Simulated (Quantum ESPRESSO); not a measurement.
**LaBi in Quantum ESPRESSO: the effect of dispersion**

LaBi:

```
Bi La
1.0
     0.00000    3.28250    3.28250
     3.28250    0.00000    3.28250
     3.28250    3.28250    0.00000
Bi La
1 1
Direct
  0.50000 0.50000 0.50000
  0.00000 0.00000 0.00000
```

Alike in all runs:

- Program: Quantum ESPRESSO 7.5
- Task: relaxation of cell and atoms
- Functional: BLYP
- Potentials or basis: PseudoDojo 0.4.1 SR PBE standard
- Cutoff: 1497 eV
- Density cutoff: 5987 eV
- k mesh: 7 × 7 × 7
- Occupations: fermi-dirac, width 0.05 eV
- Spin: no spin polarisation

Each run relaxes the cell or the atoms first.

| dispersion | relaxed volume (Å³/atom) |
| --- | --- |
| none | 39.13 |
| D2 | 33.89 |
| D3 | 37.56 |
| D3(BJ) | ? |

Q: What does the run with dispersion D3(BJ) give?

A: Relaxed volume 35.63 Å³/atom.

Caveats: the potentials were made for another functional, which shifts forces and pressure; pairwise dispersion overbinds metals, which lowers pressure and volume (some runs).

Wall-clock times with 2 atoms in the input: BLYP+D3(BJ) cell relaxation, 6.3 min; BLYP+D3 cell relaxation, 7.7 min; BLYP+D2 cell relaxation, 8.3 min; BLYP cell relaxation, 8.5 min. They ran on one thread of Arm Neoverse V1. Each time covers all that its run computed. The hosts were shared, so the times are rough.
